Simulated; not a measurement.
# Si: a line through a two-coordinate scan

An exercise on one series of results from a longer session: the logs are not shown, and one member is left open.

Program: an electronic-structure code. Level of theory: DFT PBE, scalar-relativistic, plane waves, PAW. These are calculated values, not measurements.

1 further run of the same task is left out (set aside as unsound or not needed).

## The starting structure

Symmetry: Fd-3m, No. 227, cubic system. Conventional cell: a = 5.470 Å, b = 5.470 Å, c = 5.470 Å, α = 90.00°, β = 90.00°, γ = 90.00°. Around Si (site symmetry -43m) lie 4 Si at 2.37 Å.

As a file:

```
CELL_PARAMETERS angstrom
0.00000 2.73476 2.73476
2.73476 0.00000 2.73476
2.73476 2.73476 0.00000
ATOMIC_POSITIONS crystal
Si 0.50000 0.50000 0.50000
Si 0.75000 0.75000 0.75000
```

It is the result of an earlier relaxation at this level (volume 20.45 Å³/atom; gap on the mesh: 0.62 eV).

## Plan of the line

The energy is mapped over two homogeneous strains (x along [1 0 0], y along [0 1 0], z along [0 0 1] of the conventional cell).

- strain +e along x and -e along y: 9 values from −11.00 to 11.00 %
- strain +e along z and -e/2 along x and y: 9 values from −7.00 to 7.00 %

Nothing else is relaxed (symmetry fixes all fractional coordinates). Energies count from the relaxed crystal. Points are written as (first, second).

The first run:

Input file input.yaml:

```yaml
crystal:
  lattice:
    - [0.0, 2.980889109, 2.543327405]
    - [2.6800654375, 0.0, 2.543327405]
    - [2.6800654375, 2.980889109, 0.0]
  atoms:
    - { symbol: Si, position: [0.5, 0.5, 0.5] }
    - { symbol: Si, position: [0.75, 0.75, 0.75] }
basis:
  ecutwfc: 420
kpoints:
  mp_grid: { grid: [8, 8, 8] }
hamiltonian:
  xc: pbe
  pseudopotentials: { kind: paw, paw: { folder: soft_1 } }
scf:
  occupations: { method: gaussian, width: 0.05 }
output:
  forces: true
  stress: true
  eigenvalues: true
```

Run with:

```bash
dft run input.yaml --threads 1 --pin off --max-ram 2048MiB --backend cpu --events-out ev --progress --plain --runs-dir out
```

Steps of the session up to this table: The run at (−5.50 %, −7.00 %); Point (−5.50 %, −5.25 %); Point (−5.50 %, −3.50 %); Point (−5.50 %, −1.75 %); Point (−5.50 %, 0.00 %); The run at (−5.50 %, 1.75 %); The run at (−5.50 %, 3.50 %); Point (−5.50 %, 5.25 %); Grid point (−5.50 %, 7.00 %).

One of the session's tables, all rows but one given; the rest of the session is left out.

```
strain +e along z and -e/2 along x and y (%)  energy (meV/atom)  slope (meV/atom per %)  pressure (GPa)
                                       −7.00                 85                   −11.6          −0.018
                                       −5.25                 67                    −9.5           0.034
                                       −3.50                  ?                       ?               ?
                                       −1.75                 42                    −4.5           0.025
                                        0.00                 37                    −1.4           0.004
                                        1.75                 37                     1.9          −0.019
                                        3.50                 43                     5.2          −0.057
                                        5.25                 55                     8.8          −0.079
                                        7.00                 74                    12.4          −0.137
```

Estimate the missing values for strain +e along z and -e/2 along x and y (%) = −3.50.

Worked estimate for «energy (meV/atom)». A straight line through the neighbours (−5.25, 67) and (−1.75, 42) gives 67 + (42 − 67) × (−3.50 − −5.25) / (−1.75 − −5.25) = 54; a parabola fitted to 4 rows on both sides gives 52.

As computed: energy (meV/atom): 52; slope (meV/atom per %): −7.3; pressure (GPa): 0.058. In «energy (meV/atom)» the line misses by +2 and the parabola by +0.

Energies count from the relaxed crystal. Slopes come from the forces (and the stress, where the cell changes), not from differences of energies.

The lowest point of the line is at 0.00 %, 37 meV/atom from the zero. A fit to energies and slopes at the lowest point and its two neighbours puts the minimum at 0.761 %, with a curvature of about 1.9 meV/atom per %². Divided by the reference volume, that is a stiffness of about 150 GPa for this pattern of strain. The highest point computed, at −7.00 %, lies 49 meV/atom above the lowest. The gap on the mesh reads zero on part of the line; semilocal functionals close small gaps early. This is one cut through a surface in two coordinates; the map's lowest point lies off it. The gap on the mesh closes on part of the grid.

Run times: 11 timed runs behind this (inputs of 2 atoms) took 0.72 to 33 s of wall time each (median 0.81 s), on one thread of AMD EPYC 9R45 (Zen 5). Of these: PBE single point (9 runs), 0.72 to 1 s each; PBE cell relaxation, 1.8 s. Each time covers all that its run computed. The hosts were shared with other jobs. The program was a development build.
